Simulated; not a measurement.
# Ge: substituted relatives, part 3 of 4

What happens to the structure of Ge under Ge → Ru; Ge → C? Each swap replaces an element on all its sites; cell and atoms are relaxed again.

DFT r2SCAN, scalar-relativistic, plane waves, PAW. Earlier steps stand in the parts before.

### 8 Quick check of gap, pressure and forces (C)

The input, input.yaml:

```yaml
crystal:
  lattice:
    - [0.0, 2.1246500639, 2.1246500639]
    - [2.1246500639, 0.0, 2.1246500639]
    - [2.1246500639, 2.1246500639, 0.0]
  atoms:
    - { symbol: C, position: [0.5, 0.5, 0.5] }
    - { symbol: C, position: [0.75, 0.75, 0.75] }
basis:
  ecutwfc: 500
kpoints:
  mp_grid: { grid: [8, 8, 8] }
hamiltonian:
  xc: r2scan
scf:
  occupations: { method: gaussian, width: 0.1 }
output:
  forces: true
  stress: true
  eigenvalues: true
```

Launch:

```bash
dft run input.yaml --threads 1 --pin off --max-ram 2560MiB --backend cpu --events-out ev --progress --plain --runs-dir out
```

The log of the run, shortened:

```text
[...]
SCF converged after 6 iterations
Free energy (F): -499.875587 eV
[...]
E sigma→0 (E₀):  -499.875587 eV
Fermi energy:    7.095322 eV
[...]
--- Forces (eV/Å), atoms counted from 1 ---
  atom   1  C     -0.00000000    -0.00000000     0.00000000
  atom   2  C      0.00000000    -0.00000000    -0.00000000
[...]
--- Stress (GPa, compression-positive) ---
      -83.549424       0.000000      -0.000000
        0.000000     -83.549424       0.000000
       -0.000000       0.000000     -83.549424
  P = ⅓ Tr σ = -83.5494 GPa (-835.494 kbar)
--- Band table (eV; the first three rows and the last of 29) ---
  k-point 0: bands = ["-11.1079", "5.5677", "5.5677", "5.5677", "9.0575", "9.9941", "9.9941", "9.9941"]
[...]
```

Wall time 1 s (1 thread of Arm Neoverse V2, shared host); peak memory 0.29 GiB.

Read-out: pressure -83.5 GPa, largest force 0.00 eV/Å, gap on this mesh 3.06 eV. With stress or forces this large, a rough relaxation on a coarse mesh goes ahead of the careful one.

### 9 Rough relaxation on the coarse mesh (C)

input.yaml: that of step 8 with these lines changed.

```diff
@@ -20 +20,6 @@
   eigenvalues: true
+relax:
+  adjacent_minimum: "off"
+  f_tol: 0.05
+  max_steps: 60
+  cell: { stress_tol: 0.5 }
```

Launch:

```bash
dft run input.yaml --threads 1 --pin off --max-ram 2560MiB --backend cpu --events-out ev --progress --plain --runs-dir out
```

The log of the run:

```text
Warning: RAYON_NUM_THREADS=1 ignored (pool sized by the plan → 1); use --threads N
Engine: dft, aarch64-unknown-linux-gnu
Pseudopotentials: kind: paw
Pseudopotential: C, paw, valence charge 4, recommended cutoff 500 eV (meta_gga), C.paw
Functional definition: r2SCAN
  parameter k0 = 0.174
  parameter k1 = 0.065
  parameter a1 = 4.9479
  exchange = r2scan_x(k0 = k0, k1 = k1, a1 = a1)
  correlation = r2scan_c
Crystal: 2 atoms, lattice volume = 19.182 Å³
Basis set: ecut = 500 eV, 531 PW (Γ), exchange–correlation on 96×96×96 points (64 copies of the dense FFT grid, shifted against one another)
Bands: 8, of which v1, the nominal top of the filled ones, is band 4 counted from 1 (3 counted from 0)
Symmetry: 48 space group operations
Space group: Fd-3m (ITA 227), of the structure as read, at distance tolerance 2.7e-5 Å
k-points: 29 of 512
Non-local potential: C, projectors of the file, l = 0: 2, l = 1: 2, l = 2: 1
PAW form: soft (Blöchl's): semilocal exchange-correlation on the pseudo side does not see the compensation charge
PAW frozen core: C, regenerated for the run's functional (the file was generated under x = pbe(κ = 0.804, μ = 0.2195149727645171), c = pbe(β = 0.06672455060314922))
PAW one-centre angular grid: C, 302 points (default); XC on 239 of its mesh's 2573 points in the sphere
Initial density: superposition of atomic densities (neutral atoms: chi_scale 0, normalization atom), corrected by the library's trained network
Initial wavefunctions: pseudopotential atomic-orbital guess
Functional: x = r2scan, c = r2scan; τ floored in thin density (d = 2e-4 eV/Å³)
SCF iter   1: F=—  HF=-499.869830 eV  |F-HF|=—  |Δ(HF+E_count)|=         —  Δρ=1.03e-2  dr2=1.04e-2  dr2_τ=6.24e-2  ethr=1.77e-3  ⟨swp⟩=4.4  Hψ=1458  notcnv=0
preconditioner: auto → none  [insulator: Δε(μ)=3.047 eV  Ē_g=13.938 eV  σ=0.100 eV  W_gap=1.00  n_scr=0 (ndim 8)  ℏωp=24.0 eV  f_vac=0.000  D(μ)=0.00/eV (n_scr^D=0)  ε∞_Penn≈4.0]
SCF iter   2: F=—  HF=-499.875962 eV  |F-HF|=—  |Δ(HF+E_count)|=   6.13e-3  Δρ=4.50e-3  dr2=1.59e-3  dr2_τ=7.66e-5  ethr=1.30e-4  ⟨swp⟩=3.0  Hψ=693  notcnv=0
SCF iter   3: F=—  HF=-499.875584 eV  |F-HF|=—  |Δ(HF+E_count)|=   3.77e-4  Δρ=4.46e-4  dr2=1.32e-5  dr2_τ=1.20e-6  ethr=1.98e-5  ⟨swp⟩=2.2  Hψ=351  notcnv=0
SCF iter   4: F=—  HF=-499.875587 eV  |F-HF|=—  |Δ(HF+E_count)|=   2.88e-6  Δρ=3.50e-5  dr2=5.48e-8  dr2_τ=4.35e-8  ethr=1.65e-7  ⟨swp⟩=1.1  Hψ=236  notcnv=0
iter 5 did not close the SCF: its close was put off for the readings that it lacked (scf_convergence_deferred on its scf_iter line)
SCF iter   5: F=-499.875587 eV  HF=-499.875587 eV  |F-HF|=9.51e-9  |Δ(HF+E_count)|=   2.94e-7  Δρ=7.75e-6  dr2=4.01e-9  dr2_τ=6.89e-10  ethr=6.85e-10  ⟨swp⟩=2.0  Hψ=348  notcnv=0
SCF iter   6: F=-499.875587 eV  HF=-499.875587 eV  |F-HF|=3.38e-11  |Δ(HF+E_count)|=   1.03e-8  Δρ=1.15e-6  dr2=1.55e-10  dr2_τ=9.95e-12  ethr=5.01e-11  ⟨swp⟩=1.0  Hψ=696  notcnv=0
SCF 1 converged in 6 iterations: F = -499.875587 eV  dr2 = 1.55e-10
relax step   1: F+E_penalty+E_count = -499.87558745 eV  Δ(F+E_penalty+E_count) = +0.000e0 eV  max|allowed force component| = 1.665e-16 eV/Å  Δτ_max = 0.0000 Å  P = -83.549 GPa  Ω = 19.182 Å³  (6 SCF iters, dr2 threshold 1.00e-7 eV, accepted)
Crystal: 2 atoms, lattice volume = 16.511 Å³
Basis set: ecut = 500 eV, 411 PW (Γ), exchange–correlation on 96×96×96 points (64 copies of the dense FFT grid, shifted against one another)
Initial density: handed on by an earlier stage of this run
Initial wavefunctions: those handed on with the density
iter 1 solved again at ethr=6.42e-4 eV; its pass at ethr=3.10e-3 eV (dr2=5.14e-2 eV) is discarded
SCF iter   1: F=—  HF=-501.200521 eV  |F-HF|=—  |Δ(HF+E_count)|=         —  Δρ=1.80e-2  dr2=5.15e-2  dr2_τ=6.42e-2  ethr=6.42e-4  ⟨swp⟩=1.0  Hψ=1848  notcnv=0
preconditioner: auto → none  [insulator: Δε(μ)=3.527 eV  Ē_g=15.590 eV  σ=0.100 eV  W_gap=1.00  n_scr=0 (ndim 8)  ℏωp=25.8 eV  f_vac=0.000  D(μ)=0.00/eV (n_scr^D=0)  ε∞_Penn≈3.7]
SCF iter   2: F=—  HF=-501.274543 eV  |F-HF|=—  |Δ(HF+E_count)|=   7.40e-2  Δρ=7.47e-3  dr2=8.66e-3  dr2_τ=2.32e-4  ethr=6.42e-4  ⟨swp⟩=2.6  Hψ=447  notcnv=0
SCF iter   3: F=—  HF=-501.273867 eV  |F-HF|=—  |Δ(HF+E_count)|=   6.76e-4  Δρ=5.87e-4  dr2=2.07e-5  dr2_τ=4.18e-6  ethr=1.08e-4  ⟨swp⟩=2.1  Hψ=352  notcnv=0
SCF iter   4: F=—  HF=-501.273885 eV  |F-HF|=—  |Δ(HF+E_count)|=   1.86e-5  Δρ=1.34e-4  dr2=1.06e-6  dr2_τ=1.13e-7  ethr=2.59e-7  ⟨swp⟩=2.0  Hψ=348  notcnv=0
SCF iter   5: F=-501.273887 eV  HF=-501.273887 eV  |F-HF|=1.01e-9  |Δ(HF+E_count)|=   1.06e-6  Δρ=6.22e-6  dr2=2.95e-9  dr2_τ=1.14e-10  ethr=2.50e-9  ⟨swp⟩=5.4  Hψ=1174  notcnv=0
SCF 2 converged in 5 iterations: F = -501.273887 eV  dr2 = 2.95e-9
relax step   2: F+E_penalty+E_count = -501.27388656 eV  Δ(F+E_penalty+E_count) = -1.398e0 eV  max|allowed force component| = 1.850e-16 eV/Å  Δτ_max = 0.0000 Å  P = -82.343 GPa  Ω = 16.511 Å³  energy of the carried Pulay correction = +4.065e-4 eV  (5 SCF iters, dr2 threshold 2.00e-7 eV, accepted)
Crystal: 2 atoms, lattice volume = 14.100 Å³
Basis set: ecut = 500 eV, 339 PW (Γ), exchange–correlation on 96×96×96 points (64 copies of the dense FFT grid, shifted against one another)
iter 1 solved again at ethr=9.95e-4 eV; its pass at ethr=3.10e-3 eV (dr2=7.96e-2 eV) is discarded
SCF iter   1: F=—  HF=-502.336558 eV  |F-HF|=—  |Δ(HF+E_count)|=         —  Δρ=2.47e-2  dr2=7.98e-2  dr2_τ=9.03e-2  ethr=9.95e-4  ⟨swp⟩=1.0  Hψ=1984  notcnv=0
preconditioner: auto → none  [insulator: Δε(μ)=3.896 eV  Ē_g=17.620 eV  σ=0.100 eV  W_gap=1.00  n_scr=0 (ndim 8)  ℏωp=28.0 eV  f_vac=0.000  D(μ)=0.00/eV (n_scr^D=0)  ε∞_Penn≈3.5]
SCF iter   2: F=—  HF=-502.419393 eV  |F-HF|=—  |Δ(HF+E_count)|=   8.28e-2  Δρ=9.93e-3  dr2=1.31e-2  dr2_τ=4.07e-4  ethr=9.95e-4  ⟨swp⟩=2.8  Hψ=458  notcnv=0
SCF iter   3: F=—  HF=-502.418075 eV  |F-HF|=—  |Δ(HF+E_count)|=   1.32e-3  Δρ=6.27e-4  dr2=1.97e-5  dr2_τ=5.46e-6  ethr=1.64e-4  ⟨swp⟩=3.0  Hψ=461  notcnv=0
SCF iter   4: F=—  HF=-502.418091 eV  |F-HF|=—  |Δ(HF+E_count)|=   1.57e-5  Δρ=1.45e-4  dr2=1.07e-6  dr2_τ=1.42e-7  ethr=2.46e-7  ⟨swp⟩=2.0  Hψ=344  notcnv=0
SCF iter   5: F=-502.418092 eV  HF=-502.418092 eV  |F-HF|=6.06e-10  |Δ(HF+E_count)|=   1.20e-6  Δρ=5.28e-6  dr2=1.80e-9  dr2_τ=9.03e-11  ethr=2.50e-9  ⟨swp⟩=5.3  Hψ=1169  notcnv=0
SCF 3 converged in 5 iterations: F = -502.418092 eV  dr2 = 1.80e-9
relax step   3: F+E_penalty+E_count = -502.41809228 eV  Δ(F+E_penalty+E_count) = -1.144e0 eV  max|allowed force component| = 3.146e-16 eV/Å  Δτ_max = 0.0000 Å  P = -66.111 GPa  Ω = 14.100 Å³  energy of the carried Pulay correction = +8.297e-4 eV  (5 SCF iters, dr2 threshold 2.00e-7 eV, accepted)
Crystal: 2 atoms, lattice volume = 11.937 Å³
Basis set: ecut = 500 eV, 307 PW (Γ), exchange–correlation on 96×96×96 points (64 copies of the dense FFT grid, shifted against one another)
iter 1 solved again at ethr=1.47e-3 eV; its pass at ethr=3.10e-3 eV (dr2=1.18e-1 eV) is discarded
SCF iter   1: F=—  HF=-502.971548 eV  |F-HF|=—  |Δ(HF+E_count)|=         —  Δρ=3.38e-2  dr2=1.18e-1  dr2_τ=1.31e-1  ethr=1.47e-3  ⟨swp⟩=1.0  Hψ=2083  notcnv=0
preconditioner: auto → none  [insulator: Δε(μ)=4.296 eV  Ē_g=19.991 eV  σ=0.100 eV  W_gap=1.00  n_scr=0 (ndim 8)  ℏωp=30.4 eV  f_vac=0.000  D(μ)=0.00/eV (n_scr^D=0)  ε∞_Penn≈3.3]
SCF iter   2: F=—  HF=-503.067017 eV  |F-HF|=—  |Δ(HF+E_count)|=   9.55e-2  Δρ=1.35e-2  dr2=1.94e-2  dr2_τ=7.03e-4  ethr=1.47e-3  ⟨swp⟩=3.0  Hψ=458  notcnv=0
SCF iter   3: F=—  HF=-503.065115 eV  |F-HF|=—  |Δ(HF+E_count)|=   1.90e-3  Δρ=7.11e-4  dr2=2.00e-5  dr2_τ=7.50e-6  ethr=2.43e-4  ⟨swp⟩=3.0  Hψ=464  notcnv=0
SCF iter   4: F=—  HF=-503.065138 eV  |F-HF|=—  |Δ(HF+E_count)|=   2.26e-5  Δρ=1.70e-4  dr2=1.24e-6  dr2_τ=1.98e-7  ethr=2.50e-7  ⟨swp⟩=2.1  Hψ=349  notcnv=0
SCF iter   5: F=-503.065140 eV  HF=-503.065140 eV  |F-HF|=2.88e-9  |Δ(HF+E_count)|=   1.65e-6  Δρ=6.24e-6  dr2=2.13e-9  dr2_τ=3.64e-10  ethr=2.50e-9  ⟨swp⟩=5.6  Hψ=1182  notcnv=0
SCF 4 converged in 5 iterations: F = -503.065140 eV  dr2 = 2.13e-9
relax step   4: F+E_penalty+E_count = -503.06513971 eV  Δ(F+E_penalty+E_count) = -6.470e-1 eV  max|allowed force component| = 6.476e-17 eV/Å  Δτ_max = 0.0000 Å  P = -23.034 GPa  Ω = 11.937 Å³  energy of the carried Pulay correction = +1.265e-3 eV  (5 SCF iters, dr2 threshold 2.00e-7 eV, accepted)
Crystal: 2 atoms, lattice volume = 11.263 Å³
Basis set: ecut = 500 eV, 283 PW (Γ), exchange–correlation on 96×96×96 points (64 copies of the dense FFT grid, shifted against one another)
iter 1 solved again at ethr=2.24e-4 eV; its pass at ethr=3.10e-3 eV (dr2=1.79e-2 eV) is discarded
SCF iter   1: F=—  HF=-503.101371 eV  |F-HF|=—  |Δ(HF+E_count)|=         —  Δρ=1.36e-2  dr2=1.81e-2  dr2_τ=2.00e-2  ethr=2.24e-4  ⟨swp⟩=1.0  Hψ=1868  notcnv=0
preconditioner: auto → none  [insulator: Δε(μ)=4.400 eV  Ē_g=20.872 eV  σ=0.100 eV  W_gap=1.00  n_scr=0 (ndim 8)  ℏωp=31.3 eV  f_vac=0.000  D(μ)=0.00/eV (n_scr^D=0)  ε∞_Penn≈3.2]
SCF iter   2: F=—  HF=-503.115086 eV  |F-HF|=—  |Δ(HF+E_count)|=   1.37e-2  Δρ=5.69e-3  dr2=3.21e-3  dr2_τ=1.16e-4  ethr=2.24e-4  ⟨swp⟩=3.0  Hψ=450  notcnv=0
SCF iter   3: F=—  HF=-503.114704 eV  |F-HF|=—  |Δ(HF+E_count)|=   3.82e-4  Δρ=3.58e-4  dr2=6.32e-6  dr2_τ=1.12e-6  ethr=4.02e-5  ⟨swp⟩=2.0  Hψ=348  notcnv=0
SCF iter   4: F=—  HF=-503.114706 eV  |F-HF|=—  |Δ(HF+E_count)|=   1.51e-6  Δρ=7.34e-5  dr2=3.28e-7  dr2_τ=4.50e-8  ethr=2.50e-9  ⟨swp⟩=6.9  Hψ=1321  notcnv=0
SCF iter   5: F=-503.114706 eV  HF=-503.114706 eV  |F-HF|=1.03e-9  |Δ(HF+E_count)|=   2.79e-7  Δρ=4.08e-6  dr2=7.01e-10  dr2_τ=1.30e-10  ethr=2.50e-9  ⟨swp⟩=5.0  Hψ=1147  notcnv=0
SCF 5 converged in 5 iterations: F = -503.114706 eV  dr2 = 7.01e-10
relax step   5: F+E_penalty+E_count = -503.11470610 eV  Δ(F+E_penalty+E_count) = -4.957e-2 eV  max|allowed force component| = 2.220e-16 eV/Å  Δτ_max = 0.0000 Å  P = +0.641 GPa  Ω = 11.263 Å³  energy of the carried Pulay correction = +1.414e-3 eV  (5 SCF iters, dr2 threshold 2.00e-7 eV, accepted)
Crystal: 2 atoms, lattice volume = 11.279 Å³
iter 1 solved again at ethr=1.47e-7 eV; its pass at ethr=3.10e-3 eV (dr2=1.18e-5 eV) is discarded
SCF iter   1: F=—  HF=-503.114727 eV  |F-HF|=—  |Δ(HF+E_count)|=         —  Δρ=3.42e-4  dr2=1.15e-5  dr2_τ=1.27e-5  ethr=1.47e-7  ⟨swp⟩=1.0  Hψ=1661  notcnv=0
preconditioner: auto → none  [insulator: Δε(μ)=4.367 eV  Ē_g=20.835 eV  σ=0.100 eV  W_gap=1.00  n_scr=0 (ndim 8)  ℏωp=31.3 eV  f_vac=0.000  D(μ)=0.00/eV (n_scr^D=0)  ε∞_Penn≈3.3]
SCF iter   2: F=—  HF=-503.114735 eV  |F-HF|=—  |Δ(HF+E_count)|=   8.03e-6  Δρ=1.45e-4  dr2=2.08e-6  dr2_τ=7.32e-8  ethr=1.43e-7  ⟨swp⟩=2.0  Hψ=329  notcnv=0
SCF iter   3: F=-503.114734 eV  HF=-503.114734 eV  |F-HF|=5.28e-10  |Δ(HF+E_count)|=   2.91e-7  Δρ=1.02e-5  dr2=5.71e-9  dr2_τ=8.05e-10  ethr=2.50e-9  ⟨swp⟩=3.1  Hψ=970  notcnv=0
SCF 6 converged in 3 iterations: F = -503.114734 eV  dr2 = 5.71e-9
relax step   6: F+E_penalty+E_count = -503.11473439 eV  Δ(F+E_penalty+E_count) = -2.830e-5 eV  max|allowed force component| = 1.850e-16 eV/Å  Δτ_max = 0.0000 Å  P = +0.000 GPa  Ω = 11.279 Å³  energy of the carried Pulay correction = +1.410e-3 eV  (3 SCF iters, dr2 threshold 2.00e-7 eV, accepted)
Basis set: ecut = 500 eV, 283 PW (Γ), exchange–correlation on 80×80×80 points (64 copies of the dense FFT grid, shifted against one another)
Initial wavefunctions: pseudopotential atomic-orbital guess (no wavefunctions were taken with the density)
iter 1 solved again at ethr=1.79e-7 eV; its pass at ethr=3.10e-3 eV (dr2=1.43e-5 eV) is discarded
SCF iter   1: F=—  HF=-503.110552 eV  |F-HF|=—  |Δ(HF+E_count)|=         —  Δρ=1.16e-3  dr2=1.24e-5  dr2_τ=9.42e-5  ethr=1.79e-7  ⟨swp⟩=2.4  Hψ=2186  notcnv=0
preconditioner: auto → none  [insulator: Δε(μ)=4.367 eV  Ē_g=20.836 eV  σ=0.100 eV  W_gap=1.00  n_scr=0 (ndim 8)  ℏωp=31.3 eV  f_vac=0.000  D(μ)=0.00/eV (n_scr^D=0)  ε∞_Penn≈3.3]
SCF iter   2: F=—  HF=-503.110628 eV  |F-HF|=—  |Δ(HF+E_count)|=   7.52e-5  Δρ=5.85e-4  dr2=3.06e-6  dr2_τ=3.36e-6  ethr=1.54e-7  ⟨swp⟩=2.0  Hψ=318  notcnv=0
SCF iter   3: F=—  HF=-503.110655 eV  |F-HF|=—  |Δ(HF+E_count)|=   2.74e-5  Δρ=2.22e-5  dr2=1.77e-8  dr2_τ=3.31e-9  ethr=3.82e-8  ⟨swp⟩=2.0  Hψ=348  notcnv=0
SCF iter   4: F=—  HF=-503.110654 eV  |F-HF|=—  |Δ(HF+E_count)|=   1.16e-6  Δρ=6.25e-6  dr2=2.44e-9  dr2_τ=3.91e-10  ethr=2.50e-11  ⟨swp⟩=5.9  Hψ=1215  notcnv=0
SCF iter   5: F=-503.110654 eV  HF=-503.110654 eV  |F-HF|=2.22e-12  |Δ(HF+E_count)|=  8.33e-10  Δρ=9.95e-7  dr2=6.16e-11  dr2_τ=3.02e-12  ethr=2.50e-11  ⟨swp⟩=4.0  Hψ=689  notcnv=0
SCF 7 converged in 5 iterations: F = -503.110654 eV  dr2 = 6.16e-11
relax step   7: F+E_penalty+E_count = -503.11065376 eV  Δ(F+E_penalty+E_count) = +4.081e-3 eV  max|allowed force component| = 1.665e-16 eV/Å  Δτ_max = 0.0000 Å  P = +0.153 GPa  Ω = 11.279 Å³  stress off target by 1.53e-1 GPa  SCF on the basis re-selected at this cell (its energy is not comparable with the rows above)  (5 SCF iters)
basis re-selected at this cell: Δ(F+E_penalty+E_count) = +4.081e-3 eV, ΔP = +0.152 GPa vs the last step (what re-selecting the basis moved, of the pressure what is left beyond the Pulay correction that the steps carried, after the strain that the cell walked since its last selection, with what the two solves' SCF thresholds leave and, on support functions, any second-order correction that the steps lacked; it is no measure of the basis error at this ecutwfc). The dense FFT grid was sized anew with the basis: this SCF ran on 20×20×20 points, the steps before it on 24×24×24, so part of this shift can come from that change (see relax.cell in the input reference). This SCF's stress stands 1.53e-1 GPa from its target on what of the cell is left free (relax.cell.stress_tol is 5.00e-1 GPa) and its largest allowed force component is 1.67e-16 eV/Å (relax.f_tol is 5.00e-2 eV/Å): within both
SCF converged after 5 iterations
Free energy (F): -503.110654 eV
Harris-Foulkes:  -503.110654 eV  (|F-HF|=2.22e-12)
Internal energy: -503.110654 eV  (E = F + TS)
E sigma→0 (E₀):  -503.110654 eV
Fermi energy:    15.575804 eV
--- Per-component energies (eV) ---
  E_band       = 30.811835
  E_kinetic    = 184.548694
  E_local      = -120.736288  (includes V_loc(G=0)·N_el)
  E_nonlocal   = 52.589725
  E_hartree    = 26.604126
  E_xc         = -95.967124
  E_vxc        = -132.616647  (∫ρ·V_xc dr)
  E_paw        = -201.470914  (= ΣΔE_a)
  E_vpaw       = -13.179325  (= ΣTr[D̂ρ^β])
  E_aug_tail   = 0.000008  (compensation charges beyond the density's cutoff)
  E_vtau       = 6.997480  (kinetic-family band-sum trace: ∫τ·v_τ [+ j·A + Jᵃ·Aᵃ] dr)
  E_ewald      = -348.629334
  E_core_change = -0.049547  (= ΣΔE_core)
  E_smearing   = -0.000000  (= −TS)
  E_closure    = 0.000000  (closes the sum)
  Σ components = -503.110654   (vs F -503.110654, Δ=0.00e0)
--- Forces (eV/Å), atoms counted from 1 ---
  atom   1  C     -0.00000000    -0.00000000    -0.00000000
  atom   2  C      0.00000000     0.00000000     0.00000000
  max |Σ_I F_I| component: 1.43e-16 eV/Å
--- Stress (GPa, compression-positive) ---
        0.152620      -0.000000       0.000000
       -0.000000       0.152620      -0.000000
        0.000000      -0.000000       0.152620
  P = ⅓ Tr σ = 0.1526 GPa (1.526 kbar)
--- Band table (eV; the first three rows and the last of 29) ---
  k-point 0: bands = ["-9.3594", "13.3930", "13.3930", "13.3930", "19.2894", "19.2894", "19.2894", "27.3038"]
  k-point 1: bands = ["-8.9066", "10.8072", "12.6960", "12.6960", "20.2079", "20.2079", "20.6569", "27.7564"]
  k-point 2: bands = ["-7.5630", "6.3746", "11.5305", "11.5305", "21.6371", "21.6371", "21.9418", "28.9039"]
  k-point 28: bands = ["0.5643", "0.5643", "4.6447", "4.6447", "24.6906", "24.6906", "26.3883", "26.3883"]
--- Relaxed structure (6 steps of the walk, 6 accepted, 1 SCFs on fresh bases) ---
  F+E_penalty+E_count = -503.11065376 eV   max|allowed force component| = 1.665e-16 eV/Å   (the final SCF, on the basis selected at the relaxed cell)
  cell:  # Å, volume = 11.2786 Å³
    - [2.4075633278415563e-33, 1.7799530814458604, 1.7799530814458604]
    - [1.7799530814458604, -2.547686439431697e-34, 1.7799530814458604]
    - [1.7799530814458604, 1.7799530814458604, 9.17166965921206e-34]
  atoms:
    - { symbol: C, position: [0.5, 0.5, 0.5] }
    - { symbol: C, position: [0.75, 0.75, 0.75] }
```

Run time: 5.8 s. Hardware: 1 thread of Arm Neoverse V2, shared host; peak memory 0.3 GiB.

Step by step:

```csv
step,E - E(step 1) (eV/cell),largest force component (eV/Å),pressure (GPa),volume (Å³)
1,0.0000,0.0000,-83.55,19.18
2,-1.3983,0.0000,-82.34,16.51
3,-2.5425,0.0000,-66.11,14.10
4,-3.1896,0.0000,-23.03,11.94
5,-3.2391,0.0000,0.64,11.26
6,-3.2391,0.0000,0.00,11.28
7,-3.2351,0.0000,0.15,11.28
```

Step 1 is the start. Step 7 repeats the geometry before it on a plane-wave basis chosen anew for that cell, so its energy need not be comparable with the rows above.

Lengths and angles in the start's conventional setting:

|  | before | after | change |
| --- | --- | --- | --- |
| a (Å) | 4.249 | 3.560 | -16.2 % |
| b (Å) | 4.249 | 3.560 | -16.2 % |
| c (Å) | 4.249 | 3.560 | -16.2 % |
| volume (Å³/atom) | 9.59 | 5.64 | -41.2 % |
| shortest distance (Å) | 1.840 | 1.541 | -16.2 % |
| space group (0.01 Å) | Fd-3m | Fd-3m | same |

The run keeps the 48 symmetry operations of the start, so it could not have lowered the symmetry.

### 10 Relaxing cell and atoms (C)

The input, input.yaml:

```yaml
crystal:
  lattice:
    - [0.0, 1.7799530814, 1.7799530814]
    - [1.7799530814, 0.0, 1.7799530814]
    - [1.7799530814, 1.7799530814, 0.0]
  atoms:
    - { symbol: C, position: [0.5, 0.5, 0.5] }
    - { symbol: C, position: [0.75, 0.75, 0.75] }
basis:
  ecutwfc: 500
kpoints:
  mp_grid: { grid: [12, 12, 12] }
hamiltonian:
  xc: r2scan
scf:
  occupations: { method: gaussian, width: 0.02 }
output:
  forces: true
  stress: true
  eigenvalues: true
relax:
  adjacent_minimum: "off"
  f_tol: 0.01
  max_steps: 60
  cell: { stress_tol: 0.1 }
```

Launch:

```bash
dft run input.yaml --threads 1 --pin off --max-ram 2560MiB --backend cpu --events-out ev --progress --plain --runs-dir out
```

The log of the run, shortened:

```text
Warning: RAYON_NUM_THREADS=1 ignored (pool sized by the plan → 1); use --threads N
[...]
Pseudopotentials: kind: paw
Pseudopotential: C, paw, valence charge 4, recommended cutoff 500 eV (meta_gga), C.paw
Functional definition: r2SCAN
[...]
Crystal: 2 atoms, lattice volume = 11.279 Å³
Basis set: ecut = 500 eV, 283 PW (Γ), exchange–correlation on 80×80×80 points (64 copies of the dense FFT grid, shifted against one another)
[...]
  F+E_penalty+E_count = -503.11152438 eV   max|allowed force component| = 9.252e-17 eV/Å   (the final SCF, on the basis selected at the relaxed cell)
  cell:  # Å, volume = 11.2809 Å³
    - [-2.3088404524058144e-35, 1.7800725309434584, 1.7800725309434584]
    - [1.7800725309434584, -4.85652646885361e-35, 1.7800725309434584]
    - [1.7800725309434584, 1.7800725309434584, -5.09537203289559e-35]
  atoms:
    - { symbol: C, position: [0.5, 0.5, 0.5] }
    - { symbol: C, position: [0.7499999999999999, 0.7499999999999999, 0.7499999999999999] }
```

Run time: 3.1 s. Hardware: 1 thread of Arm Neoverse V2, shared host; peak memory 0.29 GiB.

Step by step:

| step | E - E(step 1) (eV/cell) | largest force component (eV/Å) | pressure (GPa) | volume (Å³) |
| --- | --- | --- | --- | --- |
| 1 | 0.0000 | 0.0000 | 0.15 | 11.28 |
| 2 | 0.0000 | 0.0000 | 0.06 | 11.28 |
| 3 | 0.0000 | 0.0000 | 0.06 | 11.28 |

Step 1 is the start. Step 3 repeats the geometry before it on a plane-wave basis chosen anew for that cell, so its energy need not be comparable with the rows above.

Lengths and angles in the start's conventional setting:

|  | before | after | change |
| --- | --- | --- | --- |
| a (Å) | 3.560 | 3.560 | 0.0 % |
| b (Å) | 3.560 | 3.560 | 0.0 % |
| c (Å) | 3.560 | 3.560 | 0.0 % |
| volume (Å³/atom) | 5.64 | 5.64 | 0.0 % |
| shortest distance (Å) | 1.541 | 1.542 | 0.0 % |
| space group (0.01 Å) | Fd-3m | Fd-3m | same |

The run keeps the 48 symmetry operations of the start, so it could not have lowered the symmetry.

[end of part 3 of 4]
